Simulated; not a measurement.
Debugging a projected density of states of TiH, space group P6_3/mmc (the Python package of the program (0.2.0)).

Script `run_pdos.py`:
```python
import dft as az
import matplotlib.pyplot as plt
import numpy as np

XC = 'lda'
MESH = (9, 9, 5)
SIGMA = 0.15
SCF_TOL = 1e-07


def main() -> None:
    structure = (
        az.Lattice.from_parameters(2.877582, 2.877582, 5.263294, alpha=90.0, beta=90.0, gamma=120.0)
        .atom('Ti', (0.0, 0.0, 0.0))
        .atom('Ti', (0.0, 0.0, 0.5))
        .atom('H', (2 / 3, 1 / 3, 0.75))
        .atom('H', (1 / 3, 2 / 3, 0.25))
    )

    setup = (
        structure.calculation()
        .basis(-550)
        .functional(XC)
        .kpoints(mesh=MESH)
        .occupations(az.OccupationsMethod.GAUSSIAN, width=SIGMA)
        .scf(tolerance=SCF_TOL)
        .density_of_states(projected=True, energy_step=0.05)
    )
    session = setup.session()
    planned = session.plan(threads=1)
    outcome = planned.execute()
    r = outcome.report

    dos = outcome.density_of_states()
    energy = np.asarray(dos.energies_ev) - dos.fermi_ev
    curves = {}
    for site in outcome.projected_density_of_states().sites:
        for shell in site.shells:
            weight = sum(np.sum(curve.g_bin_mean_per_ev, axis=0) for curve in shell.curves)
            name = f'{site.species} {shell.label}'
            curves[name] = curves.get(name, 0) + weight

    window = (energy > -6) & (energy < 6)
    fig, ax = plt.subplots(figsize=(5.5, 3.5))
    for name, g in curves.items():
        if g[window].max() > 0.05:
            ax.plot(energy[window], g[window], label=name, lw=1)
            print(f'{name:8s} peak {g[window].max():7.3f} states/eV at {energy[window][g[window].argmax()]:6.2f} eV')
    ax.set(xlabel='E - E_F (eV)', ylabel='states/eV')
    ax.legend(fontsize=7)
    fig.tight_layout()
    fig.savefig('pdos.png', dpi=100)


if __name__ == '__main__':
    main()
```

```console
$ python run_pdos.py
Traceback (most recent call last):
  File "run_pdos.py", line 56, in <module>
    main()
    ~~~~^^
  File "run_pdos.py", line 29, in main
    session = setup.session()
  ...
dft.RefusalError: invalid value for `basis.ecutwfc`: must be finite and > 0; got -550 eV
```
(Library frames cut from the traceback.)

Find the fault and give the corrected script.


```diff
--- before
+++ after
@@ -4,2 +4,3 @@
 
+CUTOFF = 550
 XC = 'lda'
@@ -8,2 +9,3 @@
 SCF_TOL = 1e-07
+EXTRA_BANDS = 14
 
@@ -21,3 +23,3 @@
         structure.calculation()
-        .basis(-550)
+        .basis(CUTOFF)
         .functional(XC)
@@ -26,2 +28,3 @@
         .scf(tolerance=SCF_TOL)
+        .scf(extra_bands=EXTRA_BANDS)
         .density_of_states(projected=True, energy_step=0.05)
```

With that change:

```console
$ python run_pdos.py
Ti 4S    peak   0.466 states/eV at   5.91 eV
Ti 3P    peak   0.052 states/eV at  -5.69 eV
Ti 3D    peak   5.823 states/eV at   1.66 eV
H 1S     peak   1.495 states/eV at  -5.69 eV
```

Notes:
- For a metal this k-point mesh is coarse: on a finer one energies can move by several to tens of meV an atom and pressures by half a GPa or more, differences at one mesh by less.
- Peaks are the largest values inside the energy window taken; deeper bands lie outside it.
- This cell is a computed structure, which may not be the phase found in nature.
- Curves are summed over the cell's atoms. Only shells that the potentials hold have channels, so projections don't add up to the total, least of all where a shell is missing (p of most metals); heights and places of peaks move with the mesh.
- The density of states is complete only as far up as bands were computed.
- It ran for 3.9 s on 1 thread of Arm Neoverse V1, on a shared host, peak memory 0.42 GiB.

(Lines on the test bed's own set-up are left out of the output.)
